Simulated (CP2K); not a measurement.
Crystal: InPt.

```
CELL_PARAMETERS angstrom
4.69850 0.00000 0.00000
3.63258 2.97998 0.00000
3.63258 1.29935 2.68179
ATOMIC_POSITIONS crystal
Pt 0.00000 0.00000 0.00000
In 0.50000 0.50000 0.50000
```

The cell comes from a database or a generator and needn't be the stable form of this composition.

| Item | Value |
| --- | --- |
| Program | CP2K 2026.2 |
| Task | single point |
| Functional | PBE |
| Potentials or basis | POTENTIAL_UZH Pt GTH-PBE-q18, In GTH-PBE-q13; TZVP-MOLOPT-PBE-GTH basis |
| Density cutoff | 6123 eV |
| k mesh | 10 × 10 × 10 |
| Occupations | fermi-dirac, width 0.05 eV |
| Spin | no spin polarisation |

On this cell: pressure 0.4 GPa; largest force under 0.003 eV/Å; band gap on the k mesh none (metal or under the smearing width).

The same run follows on a disturbed copy (atoms moved at random, drawn with an rms of 0.05 Å):

```xyz
2
Lattice="4.6985 0.0000 0.0000 3.6326 2.9800 0.0000 3.6326 1.2994 2.6818" Properties=species:S:1:pos:R:3 pbc="T T T"
Pt   -0.0362    0.0736    0.0205
In    5.9706    2.2075    1.3579
```

What does the disturbed cell give?

The energy (extrapolated to zero smearing) moves by +0.9 meV/atom; pressure 0.4 GPa; largest force 0.178 eV/Å; band gap on the k mesh none (metal or under the smearing width).

Forces on the atoms (eV/Å):
```
Pt   0.175  0.025  0.016
In  -0.173 -0.024 -0.016
```

Stress tensor (GPa, compression positive):
```
 1.20  0.45  0.28
 0.45  0.06  0.08
 0.28  0.08 -0.02
```

Caveats: the basis of atomic orbitals isn't converged, which shifts pressures, moduli and gaps.

Time and hardware: of two timed runs behind this (PBE single point; inputs of 2 atoms), the shorter needed 8.4 min of wall time and the longer 8.6 min, on one thread of Intel Xeon Platinum 8259CL (Skylake/Cascade Lake). Launch command: `OMP_NUM_THREADS=1 cp2k.psmp -i inpt_scf.inp -o inpt_scf.out`. The hosts were shared with other jobs.
